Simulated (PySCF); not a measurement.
# C6H18Si2: NMR shifts in solvents

Aim: compute the NMR shifts of C6H18Si2 (`C[Si](C)(C)[Si](C)(C)C`), and see what a dielectric continuum does where one was used.

Computed with PySCF 2.14.0, with density-fitted response routines of our own, on a single molecule, in the gas phase or a continuum. Atoms are numbered from 0 throughout.

**Experimental background.**

U. Herzog, Habilitationsschrift, TU Bergakademie Freiberg, 2002/2003 reports, for a solution: 29Si shift of Si1, Si4 against TMS -19.8 ppm.

The results are compared with them further down.

### 1 The starting structure

26 atoms, charge 0, multiplicity 1; geometry from: GFN2-xTB. The atoms were then displaced at random by about 0.01 Å, so the start is not that level's minimum.

Bonds of the start (Å): C0–Si1 1.91, Si1–C2 1.92, Si1–C3 1.90, Si1–Si4 2.35, Si4–C5 1.92, Si4–C6 1.91, Si4–C7 1.91, C0–H8 1.05, C0–H9 1.09, C0–H10 1.11, C2–H11 1.06, C2–H12 1.09, C2–H13 1.08, C3–H14 1.13, C3–H15 1.06, C3–H16 1.08, C5–H17 1.08, C5–H18 1.08, C5–H19 1.09, C6–H20 1.10, C6–H21 1.07, C6–H22 1.09, C7–H23 1.09, C7–H24 1.10, C7–H25 1.06.

### 2 Optimising the geometry at PBE0-D3(BJ)/def2-SVP

The job: settings as JSON, then the geometry in Å.

```
{"job": {"xc": "PBE0", "basis": "def2-SVP", "d3": "d3bj", "grid": 1, "shake": 0.01, "kind": "geom"}, "charge": 0, "multiplicity": 1}
C     -1.835380    -0.769110    -1.639810
Si    -1.165120    -0.190370     0.047750
C     -2.131150     1.393250     0.551040
C     -1.569050    -1.546750     1.315820
Si     1.155010     0.181270    -0.058510
C      1.851250     0.748290     1.644100
C      1.610360     1.549880    -1.316430
C      2.123760    -1.387490    -0.566450
H     -1.388360    -1.659050    -1.957550
H     -1.680970     0.004850    -2.398050
H     -2.935900    -0.922740    -1.593690
H     -3.177320     1.226160     0.610090
H     -1.824620     1.756090     1.528610
H     -1.954380     2.205030    -0.139300
H     -2.678000    -1.734630     1.366610
H     -1.129580    -2.478350     1.071380
H     -1.270070    -1.267870     2.315850
H      2.917550     0.923340     1.610710
H      1.385860     1.657430     1.982360
H      1.651300    -0.000430     2.415260
H      1.255720     1.281490    -2.325200
H      1.133130     2.474130    -1.071020
H      2.678970     1.740030    -1.384030
H      1.785340    -1.739290    -1.545160
H      1.953660    -2.212220     0.148020
H      3.169800    -1.208340    -0.609150
```

Launch:

```sh
$ OMP_NUM_THREADS=1 python probes_run.py task.json out
```

One launch serves the whole session: the jobs run in the order shown.

The program printed:

```text
step   0  E = -817.64564287  max force = 0.036431
step   1  E = -817.65625336  max force = 0.010271
step   2  E = -817.65695784  max force = 0.002561
step   3  E = -817.65707335  max force = 0.000616
step   4  E = -817.65711181  max force = 0.000831
step   5  E = -817.65714489  max force = 0.000846
step   6  E = -817.65716005  max force = 0.000644
step   7  E = -817.65716858  max force = 0.000378
optimisation converged
```

It took 2.8 min on 1 thread of Intel Xeon Platinum 8488C, shared host; peak memory 0.98 GiB.

Relaxation path:

```
step  energy from step 0 (eV)  largest force component (eV/Å)
   0                   0.0000                          1.8734
   1                  -0.2887                          0.5282
   2                  -0.3079                          0.1317
   3                  -0.3110                          0.0317
   4                  -0.3121                          0.0427
   5                  -0.3130                          0.0435
   6                  -0.3134                          0.0331
   7                  -0.3136                          0.0194
```

Distances of close pairs at the start and the end, largest changes first:

```
  bond  before (Å)  after (Å)  change (Å)
 C0–H8       1.045      1.102      +0.057
C3–H15       1.059      1.102      +0.043
C2–H11       1.061      1.103      +0.041
C7–H25       1.062      1.103      +0.040
Si4–C5       1.925      1.891      -0.034
C6–H21       1.069      1.102      +0.033
Si1–C2       1.922      1.891      -0.031
C5–H18       1.076      1.102      +0.026
```

The next job starts from the end point, and lists it.

```
                         at the end point                value
rotational constants (GHz, main isotopes)  1.567, 0.913, 0.912
                        dipole moment (D)                 0.01
```

### 3 Shielding tensors: PBE0/pcSseg-1 in chloroform

The job: settings as JSON, then the geometry in Å.

```
{"job": {"kind": "nmr", "xc": "PBE0", "basis": "pcSseg-1", "solvent": "chloroform", "pop": true}, "charge": 0, "multiplicity": 1}
C     -1.701017    -0.636122    -1.790493
Si    -1.173334    -0.125732    -0.048270
C     -2.020897     1.502712     0.404260
C     -1.700662    -1.467370     1.175624
Si     1.160747     0.132431     0.042100
C      1.679373     0.618798     1.794579
C      1.720984     1.480854    -1.159334
C      2.002408    -1.496264    -0.422507
H     -1.228040    -1.586380    -2.086798
H     -1.417516     0.127325    -2.532135
H     -2.793701    -0.771159    -1.846654
H     -3.117964     1.393083     0.398994
H     -1.719963     1.842085     1.408090
H     -1.757152     2.296915    -0.312175
H     -2.792823    -1.615910     1.155527
H     -1.224797    -2.431323     0.933708
H     -1.415378    -1.200443     2.205659
H      2.772028     0.750702     1.859243
H      1.206657     1.565671     2.100681
H      1.389055    -0.153219     2.524810
H      1.447178     1.233118    -2.197022
H      1.261266     2.450882    -0.911453
H      2.815595     1.607125    -1.120183
H      1.714013    -1.816888    -1.436191
H      1.724304    -2.300934     0.276454
H      3.099907    -1.392832    -0.399984
```

Level: GIAO PBE0/pcSseg-1 NMR shielding, non-relativistic, IEF-PCM chloroform.

The program printed:

```text
coarse grid: 20928 points
cycle   1  E = -817.7709072366  dE =  8.086e-02  |g| = 6.812e-01  |ddm| = 4.296e+00
cycle   2  E = -817.7448552265  dE =  2.605e-02  |g| = 7.478e-01  |ddm| = 1.118e+00
cycle   3  E = -817.8914588618  dE = -1.466e-01  |g| = 1.661e-02  |ddm| = 6.010e-01
cycle   4  E = -817.8915231355  dE = -6.427e-05  |g| = 8.229e-03  |ddm| = 3.479e-02
cycle   5  E = -817.8915462004  dE = -2.306e-05  |g| = 1.717e-03  |ddm| = 1.549e-02
cycle   6  E = -817.8915468595  dE = -6.591e-07  |g| = 1.967e-04  |ddm| = 2.284e-03
final grid: 187800 points
cycle   7  E = -817.9365366779  dE = -4.157e-05  |g| = 9.684e-03  |ddm| = 3.031e-02
cycle   8  E = -817.9365306688  dE =  6.009e-06  |g| = 1.093e-02  |ddm| = 1.613e-02
cycle   9  E = -817.9365608936  dE = -3.022e-05  |g| = 2.957e-04  |ddm| = 8.047e-03
cycle  10  E = -817.9365609057  dE = -1.209e-08  |g| = 9.604e-05  |ddm| = 4.304e-04
cycle  11  E = -817.9365609081  dE = -2.354e-09  |g| = 2.574e-05  |ddm| = 1.822e-04
cycle  12  E = -817.9365609083  dE = -2.171e-10  |g| = 2.377e-06  |ddm| = 4.023e-05
converged SCF energy = -817.9365609083

GIAO shielding tensors (ppm)
atom      isotropic    diamagn.    paramagn.     s11        s22        s33       span
  0 C      187.701     256.370     -68.668    184.135    188.706    190.263      6.128
  1 Si     372.818     883.646    -510.828    352.747    382.166    383.539     30.792
  2 C      187.765     256.420     -68.655    184.428    188.610    190.257      5.829
  3 C      187.666     256.471     -68.805    184.504    188.340    190.154      5.650
  4 Si     372.786     883.647    -510.861    353.371    382.101    382.887     29.516
  5 C      187.653     256.442     -68.789    184.221    188.495    190.243      6.022
  6 C      187.656     256.336     -68.680    184.499    188.197    190.273      5.774
  7 C      187.679     256.460     -68.781    184.386    188.423    190.227      5.841
  8 H       31.222      33.059      -1.837     26.575     29.435     37.656     11.081
  9 H       31.240      33.032      -1.793     26.636     29.365     37.718     11.082
 10 H       31.131      30.601       0.530     26.551     28.351     38.490     11.938
 11 H       31.127      30.597       0.530     26.541     28.332     38.509     11.968
 12 H       31.223      33.107      -1.885     26.524     29.494     37.650     11.125
 13 H       31.244      33.020      -1.776     26.672     29.352     37.707     11.036
 14 H       31.140      30.643       0.498     26.557     28.325     38.540     11.983
 15 H       31.232      33.127      -1.895     26.600     29.468     37.629     11.029
 16 H       31.231      33.114      -1.883     26.587     29.458     37.646     11.059
 17 H       31.141      30.665       0.475     26.564     28.361     38.497     11.933
 18 H       31.232      33.093      -1.861     26.606     29.420     37.671     11.064
 19 H       31.241      33.099      -1.859     26.608     29.438     37.676     11.068
 20 H       31.232      33.028      -1.796     26.614     29.366     37.716     11.102
 21 H       31.235      33.037      -1.803     26.617     29.396     37.691     11.074
 22 H       31.145      30.647       0.499     26.565     28.384     38.487     11.922
 23 H       31.229      33.108      -1.879     26.575     29.451     37.661     11.085
 24 H       31.243      33.087      -1.844     26.632     29.415     37.682     11.050
 25 H       31.137      30.659       0.478     26.556     28.356     38.500     11.943
```

It took 57 s on 1 thread of Intel Xeon Platinum 8488C, shared host; peak memory 1.3 GiB.

The references, computed at this level on geometries of the same kind, shield at (ppm): 1H TMS 31.25, 13C TMS 185.2, 29Si TMS 351.9. Their shielding less the atom's gives the shift. The references are single molecules in the same continuum. Atoms listed in one row are averaged.

```
                            atoms                               environment  σ (ppm)  δ (ppm)  measured
           C0, C2, C3, C5, C6, C7                methyl carbon bonded to Si    187.7     -2.5         –
H8, H9, H10, H11, H12 and 13 more  hydrogen on a methyl carbon bonded to Si    31.20     0.05         –
                         Si1, Si4                 silicon bonded to 3 C, Si    372.8    -20.9     -19.8
```

Sources of the measured values: solution; U. Herzog, Habilitationsschrift, TU Bergakademie Freiberg, 2002/2003, against TMS.

Charges from the same density, by scheme (e):

```
                 atoms  Mulliken    IAO  Hirshfeld  ESP fit
C0, C2, C3, C5, C6, C7     -0.63  -0.71      -0.22    -0.72
              Si1, Si4      0.61   0.80       0.31     0.83
```

Mayer bond orders: C0–Si1 0.95, Si1–C2 0.96, Si1–C3 0.95, Si1–Si4 0.92, Si4–C5 0.95, Si4–C6 0.96, Si4–C7 0.95.

### 4 Shielding tensors: PBE0/pcSseg-1 in cyclohexane

Same as in step 3 but for these lines:

```diff
@@ -1,2 +1,2 @@
-{"job": {"kind": "nmr", "xc": "PBE0", "basis": "pcSseg-1", "solvent": "chloroform", "pop": true}, "charge": 0, "multiplicity": 1}
+{"job": {"kind": "nmr", "xc": "PBE0", "basis": "pcSseg-1", "solvent": "cyclohexane", "pop": false}, "charge": 0, "multiplicity": 1}
 C     -1.701017    -0.636122    -1.790493
```

With the program's defaults for keys left out, this is: GIAO PBE0/pcSseg-1 NMR shielding, non-relativistic, IEF-PCM cyclohexane.

The program printed:

```text
coarse grid: 20928 points
cycle   1  E = -817.7690863766  dE =  8.247e-02  |g| = 6.834e-01  |ddm| = 4.296e+00
cycle   2  E = -817.7411302816  dE =  2.796e-02  |g| = 7.546e-01  |ddm| = 1.137e+00
cycle   3  E = -817.8905918082  dE = -1.495e-01  |g| = 1.692e-02  |ddm| = 6.130e-01
cycle   4  E = -817.8906571020  dE = -6.529e-05  |g| = 8.445e-03  |ddm| = 3.696e-02
cycle   5  E = -817.8906805478  dE = -2.345e-05  |g| = 1.760e-03  |ddm| = 1.621e-02
cycle   6  E = -817.8906812751  dE = -7.273e-07  |g| = 2.508e-04  |ddm| = 2.493e-03
final grid: 187800 points
cycle   7  E = -817.9356720075  dE = -4.135e-05  |g| = 9.713e-03  |ddm| = 3.032e-02
cycle   8  E = -817.9356656819  dE =  6.326e-06  |g| = 1.100e-02  |ddm| = 1.637e-02
cycle   9  E = -817.9356963803  dE = -3.070e-05  |g| = 2.924e-04  |ddm| = 8.207e-03
cycle  10  E = -817.9356963921  dE = -1.180e-08  |g| = 9.963e-05  |ddm| = 4.415e-04
cycle  11  E = -817.9356963946  dE = -2.561e-09  |g| = 2.786e-05  |ddm| = 1.921e-04
cycle  12  E = -817.9356963949  dE = -2.515e-10  |g| = 2.802e-06  |ddm| = 4.419e-05
converged SCF energy = -817.9356963949

GIAO shielding tensors (ppm)
atom      isotropic    diamagn.    paramagn.     s11        s22        s33       span
  0 C      187.392     256.228     -68.837    183.827    188.427    189.922      6.095
  1 Si     372.955     883.631    -510.676    352.815    382.342    383.709     30.893
  2 C      187.456     256.279     -68.824    184.121    188.331    189.915      5.793
  3 C      187.356     256.330     -68.974    184.197    188.058    189.814      5.617
  4 Si     372.924     883.632    -510.709    353.433    382.273    383.065     29.632
  5 C      187.343     256.301     -68.958    183.911    188.216    189.901      5.990
  6 C      187.347     256.194     -68.847    184.195    187.913    189.932      5.737
  7 C      187.369     256.318     -68.950    184.079    188.142    189.886      5.807
  8 H       31.235      33.039      -1.804     26.602     29.451     37.652     11.050
  9 H       31.253      33.013      -1.760     26.663     29.382     37.714     11.051
 10 H       31.131      30.592       0.539     26.566     28.350     38.476     11.911
 11 H       31.127      30.588       0.539     26.555     28.331     38.495     11.940
 12 H       31.237      33.088      -1.851     26.553     29.511     37.646     11.093
 13 H       31.256      33.000      -1.744     26.698     29.368     37.703     11.005
 14 H       31.140      30.634       0.506     26.571     28.324     38.526     11.955
 15 H       31.246      33.108      -1.862     26.628     29.484     37.625     10.997
 16 H       31.243      33.093      -1.850     26.614     29.474     37.642     11.028
 17 H       31.140      30.655       0.485     26.578     28.359     38.483     11.905
 18 H       31.246      33.074      -1.827     26.635     29.437     37.667     11.033
 19 H       31.253      33.079      -1.825     26.635     29.454     37.672     11.037
 20 H       31.245      33.007      -1.763     26.640     29.382     37.712     11.071
 21 H       31.248      33.017      -1.769     26.644     29.411     37.687     11.043
 22 H       31.146      30.637       0.508     26.580     28.383     38.474     11.894
 23 H       31.243      33.088      -1.846     26.603     29.467     37.657     11.054
 24 H       31.256      33.067      -1.811     26.659     29.431     37.678     11.019
 25 H       31.137      30.650       0.487     26.570     28.354     38.486     11.916
```

Run time: 53 s. Hardware: 1 thread of Intel Xeon Platinum 8488C, shared host; peak memory 1.4 GiB.

This run: δ C0 -2.6, Si1 -21.0, H8 0.05 ppm (means over like atoms).

(Part 1 of 2 ends here.)
